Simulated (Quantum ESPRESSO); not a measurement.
# Ga3Sb (I4/mmm) in Quantum ESPRESSO: a series of runs

The runs below take Ga3Sb through single point, equation of state, with LDA.

Everything below comes from runs of Quantum ESPRESSO 7.5. Logs are shortened: lines on timing, memory, paths and dates and some standing lists are left out, and cuts for length are marked.

## 1. Starting point

Symmetry: I4/mmm, No. 139, tetragonal system. Conventional cell: a = 4.318 Å, b = 4.318 Å, c = 9.521 Å, α = 90.00°, β = 90.00°, γ = 90.00°. Sb (site symmetry 4/mmm) has 12 Ga at 3.05 to 3.21 Å as nearest neighbours. Ga (site symmetry 4/mmm) is surrounded by 4 Sb at 3.05 Å and 8 Ga at 3.21 Å. Ga (site symmetry -4m2) is surrounded by 8 Ga at 3.05 to 3.21 Å and 4 Sb at 3.21 Å.

The cell comes from a database or a generator and needn't be the stable form of this composition.

## 2. Single point, LDA, 20.85 Å³/atom

File pw.in:

```
&CONTROL
  calculation = 'scf'
  prefix = 'pwscf'
  outdir = './tmp'
  pseudo_dir = './pseudo'
  tstress = .true.
  disk_io = 'nowf'
/
&SYSTEM
  ibrav = 0
  nat = 4
  ntyp = 2
  ecutwfc = 56
  ecutrho = 448
  nbnd = 48
  occupations = 'smearing'
  smearing = 'fd'
  degauss = 0.00367493
/
&ELECTRONS
  conv_thr = 8d-10
  electron_maxstep = 120
  mixing_beta = 0.5
/
ATOMIC_SPECIES
Sb   121.7600 sb_lda_v1.4.uspp.F.UPF
Ga    69.7230 ga_lda_v1.4.uspp.F.UPF
CELL_PARAMETERS angstrom
  -2.1147295119    2.1147295119    4.6633039972
   2.1147295119   -2.1147295119    4.6633039972
   2.1147295119    2.1147295119   -4.6633039972
ATOMIC_POSITIONS crystal
Sb     0.0000000000    0.0000000000    0.0000000000
Ga     0.5000000000    0.5000000000    0.0000000000
Ga     0.2500000000    0.7500000000    0.5000000000
Ga     0.7500000000    0.2500000000    0.5000000000
K_POINTS automatic
6 6 6 0 0 0
```

Potentials or basis: GBRV 1.5 LDA.

On the command line:

```bash
OMP_NUM_THREADS=1 mpirun -n 2 pw.x -nk 2 -in pw.in > pw.out
```

pw.out:

```text
This program is part of the open-source Quantum ESPRESSO suite
     for quantum simulation of materials; please cite
         "P. Giannozzi et al., J. Phys.:Condens. Matter 21 395502 (2009);
         "P. Giannozzi et al., J. Phys.:Condens. Matter 29 465901 (2017);
         "P. Giannozzi et al., J. Chem. Phys. 152 154105 (2020);
     in publications or presentations arising from this work. More details at

     Message from routine setup:
     using ibrav=0 with symmetry is DISCOURAGED, use correct ibrav instead

     K-points division:     npool     =       2
     Subspace diagonalization in iterative solution of the eigenvalue problem:
     a serial algorithm will be used

     G-vector sticks info
     --------------------
     sticks:   dense  smooth     PW     G-vecs:    dense   smooth      PW
     Sum        3561    1767    599                90035    31785    6185

     Using Slab Decomposition

     bravais-lattice index     =            0
     lattice parameter (alat)  =      10.4689  a.u.
     unit-cell volume          =     562.9372 (a.u.)^3
     number of atoms/cell      =            4
     number of atomic types    =            2
     number of electrons       =        72.00
     number of Kohn-Sham states=           48
     kinetic-energy cutoff     =      56.0000  Ry
     charge density cutoff     =     448.0000  Ry
     scf convergence threshold =      8.0E-10
     mixing beta               =       0.5000
     number of iterations used =            8  plain     mixing
     Exchange-correlation=  SLA  PZ   NOGX NOGC
                           (   1   1   0   0   0   0   0)

     celldm(1)=  10.468906  celldm(2)=   0.000000  celldm(3)=   0.000000
     celldm(4)=   0.000000  celldm(5)=   0.000000  celldm(6)=   0.000000

     crystal axes: (cart. coord. in units of alat)
               a(1) = (  -0.381727   0.381727   0.841766 )
               a(2) = (   0.381727  -0.381727   0.841766 )
               a(3) = (   0.381727   0.381727  -0.841766 )

     reciprocal axes: (cart. coord. in units 2 pi/alat)
               b(1) = ( -0.000000  1.309838  0.593989 )
               b(2) = (  1.309838 -0.000000  0.593989 )
               b(3) = (  1.309838  1.309838  0.000000 )

     PseudoPot. # 1 for Sb read from file:
     sb_lda_v1.4.uspp.F.UPF
     Pseudo is Ultrasoft + core correction, Zval = 15.0
     Generated by new atomic code, or converted to UPF format
     Using radial grid of  891 points,  6 beta functions with:
                l(1) =   0
                l(2) =   0
                l(3) =   1
                l(4) =   1
                l(5) =   2
                l(6) =   2
     Q(r) pseudized with  8 coefficients,  rinner =    1.350   1.350   1.350
                                                       1.350   1.350

     PseudoPot. # 2 for Ga read from file:
     ga_lda_v1.4.uspp.F.UPF
     Pseudo is Ultrasoft + core correction, Zval = 19.0
     Generated by new atomic code, or converted to UPF format
     Using radial grid of  871 points,  6 beta functions with:
                l(1) =   0
                l(2) =   0
                l(3) =   1
                l(4) =   1
                l(5) =   2
                l(6) =   2
     Q(r) pseudized with  8 coefficients,  rinner =    1.250   1.250   1.250
                                                       1.250   1.250

     atomic species   valence    mass     pseudopotential
     Sb               15.00   121.76000     Sb( 1.00)
     Ga               19.00    69.72300     Ga( 1.00)

     16 Sym. Ops., with inversion, found

   Cartesian axes

     site n.     atom                  positions (alat units)
         1        Sb     tau(   1) = (   0.0000000   0.0000000   0.0000000  )
         2        Ga     tau(   2) = (   0.0000000   0.0000000   0.8417658  )
         3        Ga     tau(   3) = (   0.3817266  -0.0000000   0.4208829  )
         4        Ga     tau(   4) = (  -0.0000000   0.3817266   0.4208829  )

     number of k points=    30  Fermi-Dirac smearing, width (Ry)=  0.0037
                       cart. coord. in units 2pi/alat
        k(    1) = (   0.0000000   0.0000000   0.0000000), wk =   0.0092593
        k(    2) = (   0.2183064   0.2183064   0.0000000), wk =   0.0370370
        k(    3) = (   0.4366127   0.4366127   0.0000000), wk =   0.0370370
        k(    4) = (  -0.6549191  -0.6549191   0.0000000), wk =   0.0185185
        k(    5) = (   0.2183064  -0.0000000   0.0989982), wk =   0.0740741
        k(    6) = (   0.4366127   0.2183064   0.0989982), wk =   0.1481481
[... 22 lines left out ...]
        k(   29) = (  -1.0915318  -0.2183064  -0.0000000), wk =   0.0370370
        k(   30) = (  -1.3098381  -1.3098381  -0.5939894), wk =   0.0092593

     Dense  grid:    90035 G-vectors     FFT dimensions: (  72,  72,  72)

     Smooth grid:    31785 G-vectors     FFT dimensions: (  50,  50,  50)

     Initial potential from superposition of free atoms

     starting charge      68.0000, renormalised to      72.0000
     Starting wfcs are   45 randomized atomic wfcs +    3 random wfcs

     Self-consistent Calculation

     iteration #  1     ecut=    56.00 Ry     beta= 0.50
     Davidson diagonalization with overlap
     ethr =  1.00E-02,  avg # of iterations =  7.1

     total energy              =   -1404.64409037 Ry
     estimated scf accuracy    <      45.80100381 Ry

     iteration #  2     ecut=    56.00 Ry     beta= 0.50
     Davidson diagonalization with overlap
     ethr =  1.00E-02,  avg # of iterations =  3.0

     total energy              =   -1428.66676818 Ry
     estimated scf accuracy    <      17.20411086 Ry

     iteration #  3     ecut=    56.00 Ry     beta= 0.50
     Davidson diagonalization with overlap
     ethr =  1.00E-02,  avg # of iterations =  2.0

     total energy              =   -1429.52113738 Ry
     estimated scf accuracy    <       2.24627918 Ry

     iteration #  4     ecut=    56.00 Ry     beta= 0.50
     Davidson diagonalization with overlap
     ethr =  3.12E-03,  avg # of iterations =  2.0

     total energy              =   -1429.37774953 Ry
     estimated scf accuracy    <       0.54524059 Ry

     iteration #  5     ecut=    56.00 Ry     beta= 0.50
     Davidson diagonalization with overlap
     ethr =  7.57E-04,  avg # of iterations =  2.0
[... 29 lines left out ...]
     total energy              =   -1429.46361489 Ry
     estimated scf accuracy    <       0.00000271 Ry

     iteration # 10     ecut=    56.00 Ry     beta= 0.50
     Davidson diagonalization with overlap
     ethr =  3.76E-09,  avg # of iterations =  2.7

     total energy              =   -1429.46361581 Ry
     estimated scf accuracy    <       0.00000036 Ry

     iteration # 11     ecut=    56.00 Ry     beta= 0.50
     Davidson diagonalization with overlap
     ethr =  5.03E-10,  avg # of iterations =  2.0

     total energy              =   -1429.46361587 Ry
     estimated scf accuracy    <          5.0E-09 Ry

     iteration # 12     ecut=    56.00 Ry     beta= 0.50
     Davidson diagonalization with overlap
     ethr =  6.93E-12,  avg # of iterations =  4.7

     End of self-consistent calculation

          k = 0.0000 0.0000 0.0000 (  4029 PWs)   bands (ev):

   -82.9981 -82.9902 -82.9902 -82.9707 -82.9705 -82.9670 -82.9670 -82.9652
   -82.9652 -17.9477 -17.9395 -17.9395 -17.9273 -17.9259  -3.9315  -3.8811
    -3.8610  -3.8190  -3.8190  -3.8107  -3.8107  -3.7965  -3.7864  -3.7663
    -3.7026  -3.6854  -3.6854  -3.6676  -3.5918  -0.9262   5.6103   6.9791
     8.0811   9.1899   9.1899   9.2075  10.7115  10.7115  12.0281  12.2736
    15.6637  15.6637  19.1509  19.4148  21.0906  21.2461  21.2461  23.3039

          k = 0.2183 0.2183 0.0000 (  3987 PWs)   bands (ev):

   -82.9981 -82.9902 -82.9902 -82.9707 -82.9705 -82.9670 -82.9665 -82.9657
   -82.9652 -17.9467 -17.9400 -17.9398 -17.9280 -17.9236  -3.9055  -3.8587
    -3.8436  -3.8332  -3.8195  -3.8078  -3.8076  -3.7796  -3.7696  -3.7554
    -3.7204  -3.7147  -3.6913  -3.6859  -3.6272  -0.4904   5.2187   7.1395
     7.3953   7.5437   7.9245   9.0421  11.4337  12.5383  13.3359  14.2127
    14.4631  16.2038  18.0234  18.7955  19.6776  21.3776  21.6524  21.7810

          k = 0.4366 0.4366 0.0000 (  3976 PWs)   bands (ev):

   -82.9981 -82.9902 -82.9902 -82.9706 -82.9706 -82.9671 -82.9666 -82.9656
   -82.9652 -17.9450 -17.9409 -17.9405 -17.9299 -17.9189  -3.9012  -3.8606
    -3.8329  -3.8221  -3.8115  -3.8014  -3.7990  -3.7895  -3.7550  -3.7405
    -3.7271  -3.7242  -3.7135  -3.7077  -3.6471   0.7502   4.3091   6.2403
     6.5765   7.0230   7.1958   8.9897   9.3017  13.8899  14.9055  16.2298
    16.8930  17.3157  17.3694  17.8098  20.8481  21.0891  21.3800  21.6043

          k =-0.6549-0.6549 0.0000 (  3958 PWs)   bands (ev):

   -82.9981 -82.9902 -82.9902 -82.9706 -82.9706 -82.9671 -82.9671 -82.9651
   -82.9651 -17.9442 -17.9413 -17.9408 -17.9311 -17.9166  -3.9178  -3.8562
    -3.8551  -3.8278  -3.8242  -3.8157  -3.8093  -3.7937  -3.7475  -3.7416
    -3.7152  -3.7104  -3.6902  -3.6865  -3.6489   1.8670   4.1712   5.1818
     5.8110   6.0892   6.7550  10.4377  11.0078  11.2982  12.0884  17.8079
    17.8277  19.2762  19.4656  20.1940  20.6419  22.1084  22.1211  22.8037
[... 210 lines left out ...]
   -82.9981 -82.9902 -82.9902 -82.9707 -82.9705 -82.9665 -82.9665 -82.9657
   -82.9657 -17.9463 -17.9408 -17.9393 -17.9282 -17.9223  -3.8804  -3.8630
    -3.8602  -3.8408  -3.8300  -3.8176  -3.7927  -3.7630  -3.7357  -3.7343
    -3.7317  -3.6978  -3.6952  -3.6895  -3.6814   0.7484   2.8954   3.5309
     8.0857   8.9752  10.9172  11.4693  13.3753  13.3761  13.6808  14.0262
    14.6146  15.1315  15.6485  16.8921  17.1096  18.8519  18.9673  22.4382

          k =-1.0915-0.2183-0.0000 (  3976 PWs)   bands (ev):

   -82.9981 -82.9902 -82.9902 -82.9707 -82.9705 -82.9670 -82.9665 -82.9657
   -82.9652 -17.9466 -17.9399 -17.9398 -17.9280 -17.9237  -3.9006  -3.8846
    -3.8828  -3.8718  -3.8312  -3.8146  -3.8049  -3.7601  -3.7354  -3.7196
    -3.7057  -3.7036  -3.6863  -3.6738  -3.6317   0.4635   2.4191   5.3369
     6.0261  10.7245  10.7449  12.3376  12.4416  13.5863  13.6284  13.8046
    14.0679  16.0721  16.1059  17.4152  18.5006  19.4349  19.7664  20.0065

          k =-1.3098-1.3098-0.5940 (  3976 PWs)   bands (ev):

   -82.9981 -82.9902 -82.9902 -82.9707 -82.9705 -82.9670 -82.9670 -82.9652
   -82.9652 -17.9475 -17.9394 -17.9394 -17.9273 -17.9260  -3.9229  -3.9169
    -3.8940  -3.8940  -3.8359  -3.8303  -3.7950  -3.7541  -3.7212  -3.7212
    -3.6900  -3.6900  -3.6699  -3.6669  -3.5918   0.0717   1.9404   7.3066
     7.9629   7.9629   8.6576  13.2474  13.7587  13.7587  15.0238  15.2489
    15.5553  17.0567  17.0567  17.5126  17.7957  17.7958  17.8964  18.3572

     the Fermi energy is    11.0395 ev

!    total energy              =   -1429.46361587 Ry
     estimated scf accuracy    <          4.4E-10 Ry
     smearing contrib. (-TS)   =      -0.00077658 Ry
     internal energy E=F+TS    =   -1429.46283930 Ry

     The total energy is F=E-TS. E is the sum of the following terms:
     one-electron contribution =   -1104.14861064 Ry
     hartree contribution      =     583.91182672 Ry
     xc contribution           =    -186.47787212 Ry
     ewald contribution        =    -722.74818326 Ry

     convergence has been achieved in  12 iterations

     Computing stress (Cartesian axis) and pressure

          total   stress  (Ry/bohr**3)                   (kbar)     P=      -17.37
  -0.00005467   0.00000000  -0.00000000           -8.04        0.00       -0.00
   0.00000000  -0.00005467   0.00000000            0.00       -8.04        0.00
  -0.00000000   0.00000000  -0.00024494           -0.00        0.00      -36.03

=------------------------------------------------------------------------------=
   JOB DONE.
=------------------------------------------------------------------------------=
```

Wall time 1.7 min (2 MPI ranks of Intel Xeon Platinum 8259CL at 2.50GHz (Skylake/Cascade Lake), shared host); peak memory 0.56 GiB.

Results:

| Item | Value |
| --- | --- |
| Free energy | -19448.8433 eV |
| Pressure | -1.7 GPa |
| Band gap on the k mesh | none (metal or under the smearing width) |

Caveat: the k mesh is coarse.

## 3. Single point, LDA, 21.30 Å³/atom

pw.in, as its differences from that of step 2:

```diff
@@ -28,5 +28,5 @@
 CELL_PARAMETERS angstrom
-  -2.1147295119    2.1147295119    4.6633039972
-   2.1147295119   -2.1147295119    4.6633039972
-   2.1147295119    2.1147295119   -4.6633039972
+  -2.1296224639    2.1296224639    4.6961452482
+   2.1296224639   -2.1296224639    4.6961452482
+   2.1296224639    2.1296224639   -4.6961452482
 ATOMIC_POSITIONS crystal
```

Potentials or basis: GBRV 1.5 LDA.

On the command line:

```bash
OMP_NUM_THREADS=1 mpirun -n 2 pw.x -nk 2 -in pw.in > pw.out
```

Wall time 2 min (2 MPI ranks of Intel Xeon Platinum 8259CL at 2.50GHz (Skylake/Cascade Lake), shared host); peak memory 0.56 GiB.

The run converged. Its results:

```
Free energy            : -19448.8187 eV
Pressure               : -2.8 GPa
Band gap on the k mesh : none (metal or under the smearing width)
```

Caveat: the k mesh is coarse.

## 4. Single point, LDA, 21.74 Å³/atom

pw.in, as its differences from that of step 3:

```diff
@@ -28,5 +28,5 @@
 CELL_PARAMETERS angstrom
-  -2.1296224639    2.1296224639    4.6961452482
-   2.1296224639   -2.1296224639    4.6961452482
-   2.1296224639    2.1296224639   -4.6961452482
+  -2.1443099795    2.1443099795    4.7285334803
+   2.1443099795   -2.1443099795    4.7285334803
+   2.1443099795    2.1443099795   -4.7285334803
 ATOMIC_POSITIONS crystal
```

On the command line:

```bash
OMP_NUM_THREADS=1 mpirun -n 2 pw.x -nk 2 -in pw.in > pw.out
```

It took 2.2 min on 2 MPI ranks of Intel Xeon Platinum 8259CL at 2.50GHz (Skylake/Cascade Lake), shared host; peak memory 0.56 GiB.

It converged, with:

```
Free energy            : -19448.7832 eV
Pressure               : -3.7 GPa
Band gap on the k mesh : none (metal or under the smearing width)
```

Caveat: the k mesh is coarse.

## 5. Single point, LDA, 22.19 Å³/atom

pw.in, as its differences from that of step 4:

```diff
@@ -28,5 +28,5 @@
 CELL_PARAMETERS angstrom
-  -2.1443099795    2.1443099795    4.7285334803
-   2.1443099795   -2.1443099795    4.7285334803
-   2.1443099795    2.1443099795   -4.7285334803
+  -2.1587990000    2.1587990000    4.7604840000
+   2.1587990000   -2.1587990000    4.7604840000
+   2.1587990000    2.1587990000   -4.7604840000
 ATOMIC_POSITIONS crystal
```

On the command line:

```bash
OMP_NUM_THREADS=1 mpirun -n 2 pw.x -nk 2 -in pw.in > pw.out
```

Run time: 1.9 min. Hardware: 2 MPI ranks of Intel Xeon Platinum 8259CL at 2.50GHz (Skylake/Cascade Lake), shared host; peak memory 0.58 GiB.

It converged, with:

| Quantity | Value |
| --- | --- |
| Free energy | -19448.7382 eV |
| Pressure | -4.6 GPa |
| Band gap on the k mesh | none (metal or under the smearing width) |

Caveat: the k mesh is coarse.

## 6. Single point, LDA, 22.63 Å³/atom

pw.in, as its differences from that of step 5:

```diff
@@ -28,5 +28,5 @@
 CELL_PARAMETERS angstrom
-  -2.1587990000    2.1587990000    4.7604840000
-   2.1587990000   -2.1587990000    4.7604840000
-   2.1587990000    2.1587990000   -4.7604840000
+  -2.1730960988    2.1730960988    4.7920113029
+   2.1730960988   -2.1730960988    4.7920113029
+   2.1730960988    2.1730960988   -4.7920113029
 ATOMIC_POSITIONS crystal
```

Potentials or basis: GBRV 1.5 LDA.

On the command line:

```bash
OMP_NUM_THREADS=1 mpirun -n 2 pw.x -nk 2 -in pw.in > pw.out
```

It took 2.1 min on 2 MPI ranks of Intel Xeon Platinum 8259CL at 2.50GHz (Skylake/Cascade Lake), shared host; peak memory 0.6 GiB.

The run converged. Its results:

```
Free energy            : -19448.6848 eV
Pressure               : -5.2 GPa
Band gap on the k mesh : none (metal or under the smearing width)
```

Caveat: the k mesh is coarse.

## 7. Single point, LDA, 23.07 Å³/atom

pw.in, as its differences from that of step 6:

```diff
@@ -28,5 +28,5 @@
 CELL_PARAMETERS angstrom
-  -2.1730960988    2.1730960988    4.7920113029
-   2.1730960988   -2.1730960988    4.7920113029
-   2.1730960988    2.1730960988   -4.7920113029
+  -2.1872075078    2.1872075078    4.8231291313
+   2.1872075078   -2.1872075078    4.8231291313
+   2.1872075078    2.1872075078   -4.8231291313
 ATOMIC_POSITIONS crystal
```

On the command line:

```bash
OMP_NUM_THREADS=1 mpirun -n 2 pw.x -nk 2 -in pw.in > pw.out
```

Run time: 2.2 min. Hardware: 2 MPI ranks of Intel Xeon Platinum 8259CL at 2.50GHz (Skylake/Cascade Lake), shared host; peak memory 0.6 GiB.

Results (log left out):

```yaml
Free_energy: -19448.6241 eV
Pressure: -5.9 GPa
Band_gap_on_the_k_mesh: none (metal or under the smearing width)
```

Caveat: the k mesh is coarse.

## 8. Single point, LDA, 23.52 Å³/atom

pw.in, as its differences from that of step 7:

```diff
@@ -28,5 +28,5 @@
 CELL_PARAMETERS angstrom
-  -2.1872075078    2.1872075078    4.8231291313
-   2.1872075078   -2.1872075078    4.8231291313
-   2.1872075078    2.1872075078   -4.8231291313
+  -2.2011391414    2.2011391414    4.8538505273
+   2.2011391414   -2.2011391414    4.8538505273
+   2.2011391414    2.2011391414   -4.8538505273
 ATOMIC_POSITIONS crystal
```

On the command line:

```bash
OMP_NUM_THREADS=1 mpirun -n 2 pw.x -nk 2 -in pw.in > pw.out
```

It took 2.6 min on 2 MPI ranks of Intel Xeon Platinum 8259CL at 2.50GHz (Skylake/Cascade Lake), shared host; peak memory 0.62 GiB.

The run converged. Its results:

```
Free energy            : -19448.5569 eV
Pressure               : -6.4 GPa
Band gap on the k mesh : none (metal or under the smearing width)
```

Caveat: the k mesh is coarse.

## 9. Equation of state, LDA

Potentials or basis: GBRV 1.5 LDA.

This step only gathers the single runs of the series.

Results:

```yaml
Equilibrium_volume: "20.24 Å³/atom (rough: see the caveat)"
Bulk_modulus_at_fixed_shape_and_positions: 61 GPa (rough)
```

Energy against volume, from the lowest point:
| volume (Å³/atom) | energy (meV/atom) |
| --- | --- |
| 20.855 | 0.00 |
| 21.298 | 6.16 |
| 21.742 | 15.02 |
| 22.186 | 26.27 |
| 22.630 | 39.62 |
| 23.073 | 54.81 |
| 23.517 | 71.59 |

Caveat: the k mesh is coarse; the minimum lies near or beyond the end of the volumes run; the cell was scaled at fixed shape and fractional positions, which overstates the stiffness of a crystal with free parameters, most of all of layers and chains. The run has no spin-orbit coupling, so splittings on Sb are missing.
